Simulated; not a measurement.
# AlGaN2: a listed cell, distorted in several ways, part 2 of 2

Aim: see how energy, forces, stress and gap of AlGaN2 answer to moves of single atoms, random distortions, further strains and shifts, distortions that keep the symmetry, other functionals. Nothing is relaxed unless a step says so.

DFT PBE, scalar-relativistic, plane waves, PAW.

## (8) A distortion that keeps the symmetry

The change: strain xx, yy, zz, yz, xz, xy = +5.0, +5.0, -1.0, +0.0, +0.0, +0.0 %; atoms moved by 0.03 Å root mean square, at most 0.05 Å.

input.yaml reads:

```yaml
crystal:
  lattice:
    - [3.3021693424, 0.0, 0.0]
    - [-1.6510846711, 2.859762538, 0.0]
    - [0.0, 0.0, 5.0453131655]
  atoms:
    - { symbol: Al, position: [0.0, 0.0, 0.9948480554] }
    - { symbol: Ga, position: [0.66666667, 0.33333333, 0.5060523842] }
    - { symbol: "N", position: [0.66666667, 0.33333333, 0.1134646957] }
    - { symbol: "N", position: [0.0, 0.0, 0.6220348746] }
basis:
  ecutwfc: 420
kpoints:
  mp_grid: { grid: [12, 12, 6] }
hamiltonian:
  xc: pbe
scf:
  occupations: { method: gaussian, width: 0.02 }
output:
  forces: true
  stress: true
  eigenvalues: true
  populations: true
```

The run is started by

```
dft run input.yaml --threads 1 --pin off --max-ram 1331MiB --backend cpu --events-out ev --progress --plain --runs-dir out
```

The program printed, shortened:

```text
Warning: RAYON_NUM_THREADS=1 ignored (pool sized by the plan → 1); use --threads N
[...]
Pseudopotentials: kind: paw
Pseudopotential: Al, paw, valence charge 3, recommended cutoff 420 eV (normal), Al.paw
Pseudopotential: Ga, paw, valence charge 13, recommended cutoff 420 eV (normal), Ga.paw
Pseudopotential: N, paw, valence charge 5, recommended cutoff 420 eV (normal), N.paw
Functional definition: PBE
[...]
Crystal: 4 atoms, lattice volume = 47.645 Å³
Basis set: ecut = 420 eV, 953 PW (Γ), exchange–correlation on 48×48×72 points (8 copies of the dense FFT grid, shifted against one another)
Bands: 17, of which v1, the nominal top of the filled ones, is band 13 counted from 1 (12 counted from 0)
Symmetry: 6 space group operations
Space group: P3m1 (ITA 156), of the structure as read, at distance tolerance 3.6e-5 Å
k-points: 100 of 864 (time reversal used)
[...]
Free energy (F): -5091.917953 eV
[...]
E sigma→0 (E₀):  -5091.917953 eV
Fermi energy:    8.558399 eV
[...]
--- Forces (eV/Å), atoms counted from 1 ---
  atom   1  Al     0.00000000    -0.00000000     1.05250564
  atom   2  Ga     0.00000000     0.00000000    -0.49262466
  atom   3  N     -0.00000000     0.00000000    -0.60342566
  atom   4  N     -0.00000000    -0.00000000     0.04354547
[...]
--- Stress (GPa, compression-positive) ---
      -14.935306      -0.000000      -0.000000
       -0.000000     -14.935306       0.000000
       -0.000000       0.000000       1.469420
  P = ⅓ Tr σ = -9.4671 GPa (-94.671 kbar)
--- Band table (eV; the first three rows and the last of 100) ---
  k-point 0: bands = ["-7.6577", "-6.6262", "-5.8041", "-5.8041", "-5.5985", "-5.5985", "-4.4506", "1.5181", "6.3354", "6.3354", "7.2882", "7.2882", "7.5039", "9.6129", "11.9305", "16.9335", "16.9335"]
[...]
--- Löwdin populations: 4 sites ---
  site symbol       q [e]
     0     Al      1.9290
     1     Ga     12.2500
     2      N      5.9123
     3      N      5.8098
  spilling = 0.003802 (of n_electrons = 26.000000)
```

It took 7.3 s on 1 thread of an x86-64 CPU, shared host; peak memory 0.43 GiB.

Site by site:

```csv
atom,Löwdin electrons
Al1,1.93
Ga2,12.25
N3,5.91
N4,5.81
```

## (9) A single atom displaced

The change: atom 2 (Ga) moved by 0.23 Å.

input.yaml reads:

```yaml
crystal:
  lattice:
    - [3.1452826441, 0.0, 0.0]
    - [-1.572641322, 2.7238946718, 0.0]
    - [0.0, 0.0, 5.09689373]
  atoms:
    - { symbol: Al, position: [0.0, 0.0, 0.99926377] }
    - { symbol: Ga, position: [0.7079678265, 0.4159356429, 0.49717421] }
    - { symbol: "N", position: [0.66666667, 0.33333333, 0.11180364] }
    - { symbol: "N", position: [0.0, 0.0, 0.62815839] }
basis:
  ecutwfc: 420
kpoints:
  mp_grid: { grid: [12, 12, 6] }
hamiltonian:
  xc: pbe
scf:
  occupations: { method: gaussian, width: 0.02 }
output:
  forces: true
  stress: true
  eigenvalues: true
```

The run is started by

```
dft run input.yaml --threads 1 --pin off --max-ram 1331MiB --backend cpu --events-out ev --progress --plain --runs-dir out
```

The program printed, shortened:

```text
Warning: RAYON_NUM_THREADS=1 ignored (pool sized by the plan → 1); use --threads N
[...]
Pseudopotentials: kind: paw
Pseudopotential: Al, paw, valence charge 3, recommended cutoff 420 eV (normal), Al.paw
Pseudopotential: Ga, paw, valence charge 13, recommended cutoff 420 eV (normal), Ga.paw
Pseudopotential: N, paw, valence charge 5, recommended cutoff 420 eV (normal), N.paw
Functional definition: PBE
[...]
Crystal: 4 atoms, lattice volume = 43.667 Å³
Basis set: ecut = 420 eV, 845 PW (Γ), exchange–correlation on 48×48×72 points (8 copies of the dense FFT grid, shifted against one another)
Bands: 17, of which v1, the nominal top of the filled ones, is band 13 counted from 1 (12 counted from 0)
Symmetry: 2 space group operations
Space group: Cm (ITA 8), of the structure as read, at distance tolerance 3.5e-5 Å
k-points: 242 of 864 (time reversal used)
[...]
SCF iter   6: F=-5091.656112 eV  HF=-5091.656112 eV  |F-HF|=4.55e-9  |Δ(HF+E_count)|=   2.08e-7  Δρ=4.38e-6  dr2=4.40e-9  ethr=3.85e-10  ⟨swp⟩=5.0  Hψ=18010  notcnv=0
[...]
SCF converged after 6 iterations
Free energy (F): -5091.656112 eV
[...]
E sigma→0 (E₀):  -5091.656112 eV
Fermi energy:    10.141100 eV
[...]
--- Forces (eV/Å), atoms counted from 1 ---
  atom   1  Al     0.00000000     0.14611607    -0.02929737
  atom   2  Ga    -0.00000000    -4.68297640    -1.09415786
  atom   3  N      0.00000000     0.21967495     0.10548191
  atom   4  N      0.00000000     4.31718544     1.01794724
[...]
--- Stress (GPa, compression-positive) ---
       -0.284610       0.000000       0.000000
        0.000000      20.343588       9.207659
        0.000000       9.207600       6.855337
  P = ⅓ Tr σ = 8.9714 GPa (89.714 kbar)
--- Band table (eV; the first three rows and the last of 242) ---
  k-point 0: bands = ["-7.2868", "-5.9493", "-4.7248", "-4.7054", "-4.4803", "-4.4708", "-3.6080", "1.9572", "7.2852", "7.5391", "8.1550", "8.5321", "8.8631", "11.4191", "14.0070", "18.2067", "18.6195"]
[...]
```

It took 12 s on 1 thread of an x86-64 CPU, shared host; peak memory 0.53 GiB.

## (10) All points side by side

This closing draws on all 2 parts.

```
step                                    case  energy (meV/atom)  pressure (GPa)  largest force (eV/Å)  gap on the mesh (eV)
   2     functional and cell changed: r2SCAN                n/a             2.6                  0.08                  3.48
   3      a random distortion, cell strained               +0.0            19.4                  2.79                  3.02
   4          a distortion of lower symmetry               +2.6            12.2                  3.79                  2.26
   5  random moves and strain, cell strained               -8.2           -12.7                  2.00                  1.70
   6    a distortion that keeps the symmetry              -14.8            -2.2                  1.61                  1.86
   7                          one atom moved             -113.5             6.2                  1.69                  2.65
   8    a distortion that keeps the symmetry              -97.4            -9.5                  1.05                  2.11
   9                 a single atom displaced              -32.0             9.0                  4.81                  2.56
```

Energies are counted from step 3, with the smearing taken to zero. Other atoms or functionals have another zero of energy (n/a). 

Among the distorted cells of the listed formula and level the largest force, 4.81 eV/Å, acts on Ga2 in step 9. The pressure is 19.4 GPa in the smallest cell and -12.7 GPa in the largest; between them shape and moved atoms count too. Among the distorted cells of the listed formula and level the gap runs from 1.70 eV to 3.02 eV.

The gaps are Kohn-Sham values of a semilocal functional, not quasiparticle or optical gaps. Such gaps usually fall short of the measured ones.
